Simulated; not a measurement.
ScInNi4 under changes of volume

One of the cells (13.303 Å³/atom); the others are scaled copies at fixed shape and fractional positions:

```
In Ni Sc
1.0
     0.00000    3.41737    3.41737
     3.41737    0.00000    3.41737
     3.41737    3.41737    0.00000
In Ni Sc
1 4 1
Cartesian
  0.0000 0.0000 0.0000
  4.2747 4.2747 4.2747
  2.5601 2.5601 4.2747
  2.5601 4.2747 2.5601
  4.2747 2.5601 2.5601
  1.7087 1.7087 1.7087
```

The cell comes from a database or a generator and needn't be the stable form of this composition.

* Program: an electronic-structure code
* Functional: PBE
* Potentials or basis: built-in PAW
* Cutoff: 420 eV (not typed: the program's choice for these potentials)
* k mesh: 7 × 7 × 7
* Occupations: fermi-dirac, width 0.05 eV
* Spin: collinear spin, ferromagnetic start
* Starting moments: [0.0, 1.0, 1.0, 1.0, 1.0, 0.0] μB

```tsv
volume (Å³/atom)	energy over the lowest point (meV/atom)	pressure (GPa)	largest force (eV/Å)
12.505	61.23	17.3	0.047
12.771	36.29	12.9	0.041
13.037	?	?	?
13.303	6.80	5.3	0.031
13.569	0.87	2.0	0.027
13.835	0.00	-0.8	0.024
14.101	3.66	-3.4	0.021
```

**Question.** What does the run at 13.037 Å³/atom give?

**Answer.** Energy over the lowest point 18.39 meV/atom; pressure 8.9 GPa; largest force 0.036 eV/Å.

Worked out: A Birch-Murnaghan fit of order 3 (a polynomial in V^(-2/3)) to the other rows has its minimum at 13.75 Å³/atom with B0 = V·E''(V) = 146 GPa and B' = 4.7 at fixed shape and positions, which overstates the stiffness. It gives 18.39 meV/atom at 13.037 Å³/atom, against the run's 18.39, and -dE/dV = 8.8 GPa, against 8.9.

Energies are extrapolated to zero smearing.

Caveats: the starting moments weren't kept.

Cost: 7 timed runs behind this (PBE single point; inputs of 6 atoms) took 14 to 21 s of wall time each (median 17 s), on 2 threads of Arm Neoverse V2. Launch command: `dft run input.yaml --threads 2 --pin off --max-ram 5120MiB --backend cpu --events-out ev --progress --plain --runs-dir out`. The hosts were shared with other jobs. The program was a development build.
